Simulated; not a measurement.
# Trimethylaluminium (TMA) (C₃H₉Al): a spread of methods and bases, part 2 of 2

Gaussian basis; the settings change from run to run. The steps go on from the part before.

### Step 7. PBE0/6-31++G**

This run has unrestricted orbitals.

Contents of in.yaml:

```yaml
crystal:
  periodic: [false, false, false]
  atoms:
    - {symbol: C, position_ang: [-0.494490, 1.701559, -0.824675]}
    - {symbol: Al, position_ang: [0.041463, -0.007262, -0.031427]}
    - {symbol: C, position_ang: [1.223870, -0.029421, 1.529984]}
    - {symbol: C, position_ang: [-0.684627, -1.684944, -0.734716]}
    - {symbol: H, position_ang: [0.273404, 2.473490, -0.720219]}
    - {symbol: H, position_ang: [-1.390178, 2.083751, -0.319277]}
    - {symbol: H, position_ang: [-0.748790, 1.614263, -1.884805]}
    - {symbol: H, position_ang: [1.930268, 0.805750, 1.534370]}
    - {symbol: H, position_ang: [1.793685, -0.958912, 1.616277]}
    - {symbol: H, position_ang: [0.631301, 0.060371, 2.448976]}
    - {symbol: H, position_ang: [-0.920369, -1.628757, -1.801257]}
    - {symbol: H, position_ang: [-1.622237, -1.930915, -0.220739]}
    - {symbol: H, position_ang: [-0.012801, -2.533670, -0.577693]}
basis:
  gaussian: {orbitals: "6-31++G**"}
magnetization: {spin_polarized: true, initial_magnetization: 0}
hamiltonian: {xc: {name: PBE0}}
output: {forces: true}
```

The run is started by

```
dft run in.yaml --threads 4 --pin off --events-out ev --progress --plain --max-ram 10444MiB
```

The program printed, cut to the lines that bear on the results:

```text
Functional definition: PBE0
  name "PBE0"
  cite "Adamo & Barone, J. Chem. Phys. 110, 6158 (1999) doi:10.1063/1.478522"
  cite "Perdew, Burke & Ernzerhof, Phys. Rev. Lett. 77, 3865 (1996) doi:10.1103/PhysRevLett.77.3865"
  parent pbe
[...]
1207 factors; integrals over basis functions are off by at most 1.3e-3 eV
[...]
mean field -9848.11466935 eV, -361.9115388067 hartree, gradient 1.2e-5 eV, S^2 0.000000; 0 other end points of the search recorded, 0 dependent functions left out
[...]
reference -9848.11473239 eV, -361.9115411235 hartree; 20, 20 occupied and 114, 114 virtual orbitals, 1207 factors
Total energy: -9848.11473239 eV, -361.9115411235 hartree
Atom 0 at    -0.494490     1.701559    -0.824675 Å, force    -0.015561     0.044829    -0.018616 eV/Å
Atom 1 at     0.041463    -0.007262    -0.031427 Å, force     0.016693    -0.002238    -0.013856 eV/Å
[...]
Atom 3 at    -0.684627    -1.684944    -0.734716 Å, force    -0.020843    -0.043318    -0.016494 eV/Å
Atom 4 at     0.273404     2.473490    -0.720219 Å, force     0.053712     0.061180     0.004886 eV/Å
Atom 5 at    -1.390178     2.083751    -0.319277 Å, force    -0.066015     0.037591     0.030278 eV/Å
Atom 6 at    -0.748790     1.614263    -1.884805 Å, force    -0.019981    -0.001165    -0.079512 eV/Å
Atom 7 at     1.930268     0.805750     1.534370 Å, force     0.054866     0.060028     0.005306 eV/Å
Atom 8 at     1.793685    -0.958912     1.616277 Å, force     0.045022    -0.067674     0.010893 eV/Å
Atom 9 at     0.631301     0.060371     2.448976 Å, force    -0.033908     0.006337     0.074185 eV/Å
Atom 10 at    -0.920369    -1.628757    -1.801257 Å, force    -0.019243    -0.001193    -0.079511 eV/Å
Atom 11 at    -1.622237    -1.930915    -0.220739 Å, force    -0.069890    -0.027847     0.031421 eV/Å
Atom 12 at    -0.012801    -2.533670    -0.577693 Å, force     0.046363    -0.066679     0.008918 eV/Å
Dipole moment:    -0.004437     0.000650     0.003727 e Å
```

Wall time 3.2 s (4 threads of Intel Xeon at 2.70GHz, shared host); peak memory 0.4 GiB.

Largest force 0.082 eV/Å, dipole 0.03 D, ⟨S²⟩ 0.000.

### Step 8. SVWN5/ANO-RCC-VTZP

Edit in.yaml of step 7 so:

```diff
@@ -17,5 +17,4 @@
 basis:
-  gaussian: {orbitals: "6-31++G**"}
-magnetization: {spin_polarized: true, initial_magnetization: 0}
-hamiltonian: {xc: {name: PBE0}}
+  gaussian: {orbitals: ANO-RCC-VTZP}
+hamiltonian: {xc: {name: SVWN5}}
 output: {forces: true}
```

Launched as before.

The program printed, cut to the lines that bear on the results:

```text
Functional definition: SVWN5
  name "SVWN5"
  cite "Dirac, Proc. Camb. Phil. Soc. 26, 376 (1930) doi:10.1017/S0305004100016108"
  cite "Slater, Phys. Rev. 81, 385 (1951) doi:10.1103/PhysRev.81.385"
  cite "Vosko, Wilk & Nusair, Can. J. Phys. 58, 1200 (1980) doi:10.1139/p80-159"
[...]
1531 factors; their error is unknown
[...]
mean field -9809.96685849 eV, -360.5096326151 hartree, gradient 1.3e-5 eV, S^2 0.000000; 0 other end points of the search recorded, 0 dependent functions left out
[...]
reference -9809.96693381 eV, -360.5096353830 hartree; 20, 20 occupied and 230, 230 virtual orbitals, 1531 factors
Total energy: -9809.96693381 eV, -360.5096353830 hartree
Relativity: scalar
Atom 0 at    -0.494490     1.701559    -0.824675 Å, force     0.132482    -0.366313     0.153795 eV/Å
Atom 1 at     0.041463    -0.007262    -0.031427 Å, force    -0.016248     0.001454     0.013179 eV/Å
[...]
Atom 3 at    -0.684627    -1.684944    -0.734716 Å, force     0.173389     0.356683     0.135027 eV/Å
Atom 4 at     0.273404     2.473490    -0.720219 Å, force     0.177088     0.157272     0.039239 eV/Å
Atom 5 at    -1.390178     2.083751    -0.319277 Å, force    -0.192451     0.070115     0.117997 eV/Å
Atom 6 at    -0.748790     1.614263    -1.884805 Å, force    -0.058258    -0.040944    -0.229821 eV/Å
Atom 7 at     1.930268     0.805750     1.534370 Å, force     0.141425     0.193494    -0.013150 eV/Å
Atom 8 at     1.793685    -0.958912     1.616277 Å, force     0.110533    -0.213719     0.005296 eV/Å
Atom 9 at     0.631301     0.060371     2.448976 Å, force    -0.140156     0.020681     0.189251 eV/Å
Atom 10 at    -0.920369    -1.628757    -1.801257 Å, force    -0.051821     0.034427    -0.232326 eV/Å
Atom 11 at    -1.622237    -1.930915    -0.220739 Å, force    -0.199953    -0.040231     0.119002 eV/Å
Atom 12 at    -0.012801    -2.533670    -0.577693 Å, force     0.157552    -0.174417     0.050163 eV/Å
Dipole moment:    -0.003291     0.000385     0.002688 e Å
```

Run time: 5.5 s. Hardware: 4 threads of Intel Xeon at 2.70GHz, shared host; peak memory 0.46 GiB.

Largest force 0.419 eV/Å, dipole 0.02 D.

### Step 9. PBE/def2-SVPD

This run has charge +1, multiplicity 2, atoms shaken by 0.03 Å, D3(BJ) with three-body dispersion.

Contents of in.yaml:

```yaml
crystal:
  periodic: [false, false, false]
  atoms:
    - {symbol: C, position_ang: [-0.469110, 1.715923, -0.807749]}
    - {symbol: Al, position_ang: [0.019728, -0.026658, -0.041267]}
    - {symbol: C, position_ang: [1.214693, -0.023321, 1.597517]}
    - {symbol: C, position_ang: [-0.734241, -1.661630, -0.764214]}
    - {symbol: H, position_ang: [0.226031, 2.479192, -0.695062]}
    - {symbol: H, position_ang: [-1.403537, 2.050520, -0.297458]}
    - {symbol: H, position_ang: [-0.739531, 1.581749, -1.875785]}
    - {symbol: H, position_ang: [1.928893, 0.867067, 1.554323]}
    - {symbol: H, position_ang: [1.859185, -0.946157, 1.609276]}
    - {symbol: H, position_ang: [0.621776, 0.097112, 2.462736]}
    - {symbol: H, position_ang: [-0.918503, -1.698911, -1.800716]}
    - {symbol: H, position_ang: [-1.595377, -1.889895, -0.221498]}
    - {symbol: H, position_ang: [0.050588, -2.475790, -0.533986]}
basis:
  gaussian: {orbitals: def2-SVPD}
total_charge: 1
magnetization: {spin_polarized: true, initial_magnetization: 1}
hamiltonian: {xc: {name: PBE}, dispersion: d3bjatm}
output: {forces: true}
```

Launched as before.

The program printed, cut to the lines that bear on the results:

```text
Functional definition: PBE
  name "PBE"
  cite "Perdew, Burke & Ernzerhof, Phys. Rev. Lett. 77, 3865 (1996) doi:10.1103/PhysRevLett.77.3865"
  parent pbe
[...]
1312 factors; their error is unknown
[...]
mean field -9832.96488078 eV, -361.3547943456 hartree, gradient 1.3e-5 eV, S^2 0.753240; 3 other end points of the search recorded, 0 dependent functions left out
[...]
reference -9832.96493618 eV, -361.3547963816 hartree; 20, 19 occupied and 136, 137 virtual orbitals, 1312 factors
Total energy: -9833.17699370 eV, -361.3625893516 hartree
Atom 0 at    -0.469110     1.715923    -0.807749 Å, force    -2.598928     0.194882    -0.948704 eV/Å
Atom 1 at     0.019728    -0.026658    -0.041267 Å, force     0.419355    -1.498446     0.609335 eV/Å
Atom 2 at     1.214693    -0.023321     1.597517 Å, force     2.445966     1.117986    -1.475645 eV/Å
Atom 3 at    -0.734241    -1.661630    -0.764214 Å, force     3.008589    -0.133122     0.556314 eV/Å
Atom 4 at     0.226031     2.479192    -0.695062 Å, force     2.177042     1.618504     0.461310 eV/Å
Atom 5 at    -1.403537     2.050520    -0.297458 Å, force     0.080782    -0.479191     0.341642 eV/Å
Atom 6 at    -0.739531     1.581749    -1.875785 Å, force     0.272490    -0.533280    -0.006123 eV/Å
Atom 7 at     1.928893     0.867067     1.554323 Å, force    -0.650747    -0.686594     0.000880 eV/Å
Atom 8 at     1.859185    -0.946157     1.609276 Å, force    -0.606298     0.121350    -0.285725 eV/Å
Atom 9 at     0.621776     0.097112     2.462736 Å, force    -1.312478     0.060320     1.526670 eV/Å
Atom 10 at    -0.918503    -1.698911    -1.800716 Å, force    -0.487192    -0.078346    -1.893592 eV/Å
Atom 11 at    -1.595377    -1.889895    -0.221498 Å, force    -2.206390    -0.544144     1.228942 eV/Å
Atom 12 at     0.050588    -2.475790    -0.533986 Å, force    -0.542193     0.840081    -0.115305 eV/Å
Dipole moment:     0.018259     0.265965    -0.013432 e Å
```

It took 7.5 s on 4 threads of Intel Xeon at 2.70GHz, shared host; peak memory 0.38 GiB.

Largest force 3.068 eV/Å, ⟨S²⟩ 0.753.

### Step 10. CAM-B3LYP/STO-3G

Contents of in.yaml:

```yaml
crystal:
  periodic: [false, false, false]
  atoms:
    - {symbol: C, position_ang: [-0.494490, 1.701559, -0.824675]}
    - {symbol: Al, position_ang: [0.041463, -0.007262, -0.031427]}
    - {symbol: C, position_ang: [1.223870, -0.029421, 1.529984]}
    - {symbol: C, position_ang: [-0.684627, -1.684944, -0.734716]}
    - {symbol: H, position_ang: [0.273404, 2.473490, -0.720219]}
    - {symbol: H, position_ang: [-1.390178, 2.083751, -0.319277]}
    - {symbol: H, position_ang: [-0.748790, 1.614263, -1.884805]}
    - {symbol: H, position_ang: [1.930268, 0.805750, 1.534370]}
    - {symbol: H, position_ang: [1.793685, -0.958912, 1.616277]}
    - {symbol: H, position_ang: [0.631301, 0.060371, 2.448976]}
    - {symbol: H, position_ang: [-0.920369, -1.628757, -1.801257]}
    - {symbol: H, position_ang: [-1.622237, -1.930915, -0.220739]}
    - {symbol: H, position_ang: [-0.012801, -2.533670, -0.577693]}
basis:
  gaussian: {orbitals: STO-3G}
hamiltonian: {xc: {name: CAM-B3LYP}}
output: {forces: true}
```

Same command.

The program printed, cut to the lines that bear on the results:

```text
Functional definition: CAM-B3LYP
  name "CAM-B3LYP"
  cite "Yanai, Tew & Handy, Chem. Phys. Lett. 393, 51 (2004) doi:10.1016/j.cplett.2004.06.011"
  cite "Iikura, Tsuneda, Yanai & Hirao, J. Chem. Phys. 115, 3540 (2001) doi:10.1063/1.1383587"
  cite "Becke, Phys. Rev. A 38, 3098 (1988) doi:10.1103/PhysRevA.38.3098"
  cite "Lee, Yang & Parr, Phys. Rev. B 37, 785 (1988) doi:10.1103/PhysRevB.37.785"
  cite "Vosko, Wilk & Nusair, Can. J. Phys. 58, 1200 (1980) doi:10.1139/p80-159"
[...]
  # Exact exchange under (alpha + beta erf(omega r))/r, Becke's under what is left of 1/r.
[...]
419 factors; integrals over basis functions are off by at most 8.0e-5 eV
192 factors; integrals over basis functions are off by at most 2.3e-6 eV
[...]
mean field -9735.61436901 eV, -357.7772290248 hartree, gradient 5.0e-6 eV, S^2 0.000000; 0 other end points of the search recorded, 0 dependent functions left out
[...]
Atom 3 at    -0.684627    -1.684944    -0.734716 Å, force     0.264900     0.917565     0.486421 eV/Å
Atom 4 at     0.273404     2.473490    -0.720219 Å, force     0.029668    -0.023344    -0.048918 eV/Å
Atom 5 at    -1.390178     2.083751    -0.319277 Å, force     0.035926    -0.019368    -0.021216 eV/Å
Atom 6 at    -0.748790     1.614263    -1.884805 Å, force     0.057104     0.001426    -0.015973 eV/Å
Atom 7 at     1.930268     0.805750     1.534370 Å, force     0.036791    -0.032002    -0.039085 eV/Å
Atom 8 at     1.793685    -0.958912     1.616277 Å, force     0.039478     0.017518    -0.039595 eV/Å
Atom 9 at     0.631301     0.060371     2.448976 Å, force     0.022199    -0.007637    -0.039584 eV/Å
Atom 10 at    -0.920369    -1.628757    -1.801257 Å, force     0.057790    -0.009412    -0.014755 eV/Å
Atom 11 at    -1.622237    -1.930915    -0.220739 Å, force     0.039308     0.012915    -0.020922 eV/Å
Atom 12 at    -0.012801    -2.533670    -0.577693 Å, force     0.032753     0.015853    -0.049288 eV/Å
Dipole moment:     0.004291    -0.000525    -0.003529 e Å
```

It took 0.7 s on 4 threads of Intel Xeon at 2.70GHz, shared host.

Largest force 1.072 eV/Å, dipole 0.03 D.

### Step 11. All runs side by side

```
             level  charge  multiplicity  geometry  functions  energy (eV)    time
       RPBE/6-31G*       0             3    shaken         82    -9848.803   1.1 s
      RPBE/cc-pVTZ      -1             2   relaxed        250    -9856.717   6.5 s
   BCCD(T)/cc-pVDZ       0             1   relaxed        105    -9833.113     4 s
    LC-wPBE/STO-3G       0             1   relaxed         33    -9734.031  0.76 s
       BLYP/STO-3G       0             1   relaxed         33    -9735.238   0.4 s
    PBE0/6-31++G**       0             1   relaxed        134    -9848.115   3.2 s
SVWN5/ANO-RCC-VTZP       0             1   relaxed        250    -9809.967   5.5 s
     PBE/def2-SVPD       1             2    shaken        156    -9833.177   7.5 s
  CAM-B3LYP/STO-3G       0             1   relaxed         33    -9735.614   0.7 s
```

### Step 12. What came out

What follows sums up all 2 parts.

| quantity | value |
| --- | --- |
| runs | 9 |
| quickest | BLYP/STO-3G, 0.4 s |
| slowest | PBE/def2-SVPD, 7.5 s |
| spread of total energies, same state and geometry | 114.1 eV |
| dipole, same state and geometry | 0.02 to 0.03 D |

What this shows: Run time spans a factor of 19, from BLYP/STO-3G to PBE/def2-SVPD. The jobs differ in tasks and options as well as level. The totals spread over 114 eV; they can't be compared across methods or bases. Some of these runs are scalar-relativistic and others not, which shifts the totals of all-electron atoms past neon by eV; core potentials, where a basis has them, take the core out of the total altogether. At the PBE0-D4/def2-TZVP geometry and in the same state, runs without warnings or point charges leave forces up to 1.14 eV/Å (LC-wPBE/STO-3G).
